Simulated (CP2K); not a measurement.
TePdSe:

```
Te Pd Se
1.0
     3.92744    0.00000    0.00000
    -1.96372    3.40126    0.00000
     0.00000    0.00000    5.02889
Te Pd Se
1 1 1
Direct
  0.00000 0.00000 0.73055
  0.33333 0.66667 0.00891
  0.66667 0.33333 0.26054
```

The cell comes from a database or a generator and needn't be the stable form of this composition.

* Program: CP2K 2026.2
* Task: single point
* Functional: PBEsol
* Potentials or basis: POTENTIAL_UZH Te GTH-PBE-q6, Pd GTH-PBE-q18, Se GTH-PBE-q6; TZVP-MOLOPT-PBE-GTH basis
* Density cutoff: 6803 eV
* k mesh: 8 × 8 × 5
* Occupations: fermi-dirac, width 0.05 eV
* Spin: no spin polarisation

On this cell: pressure 0.0 GPa; largest force 0.342 eV/Å; band gap on the k mesh none (metal or under the smearing width).

The same run follows on a disturbed copy (atoms moved at random, drawn with an rms of 0.05 Å):

```
CELL_PARAMETERS angstrom
3.92744 0.00000 0.00000
-1.96372 3.40126 0.00000
0.00000 0.00000 5.02889
ATOMIC_POSITIONS crystal
Te 0.98623 0.00021 0.72498
Pd 0.32797 0.66838 0.99683
Se 0.67425 0.34542 0.25363
```

Question: What does the disturbed cell give?

Answer: The energy (extrapolated to zero smearing) moves by +7.5 meV/atom; pressure 0.4 GPa; largest force 0.657 eV/Å; band gap on the k mesh none (metal or under the smearing width).

Forces in eV/Å, atoms in the order of the input:
```
Te   0.170  0.018 -0.566
Pd  -0.059  0.111  0.645
Se  -0.110 -0.129 -0.078
```

Stress tensor (GPa, compression positive):
```
 0.94  0.61 -0.89
 0.61  0.37 -0.45
-0.89 -0.45 -0.21
```

Caveats: the potentials were made for another functional, which shifts forces and pressure; the basis of atomic orbitals isn't converged, which shifts pressures, moduli and gaps.

Run times: of two timed runs behind this (PBEsol single point; inputs of 3 atoms), the shorter took 35 s of wall time and the longer 46 s, on one thread of Arm Neoverse V2. Launch command: `OMP_NUM_THREADS=1 cp2k.psmp -i tepdse_scf.inp -o tepdse_scf.out`. The hosts were shared with other jobs, which can slow a run.
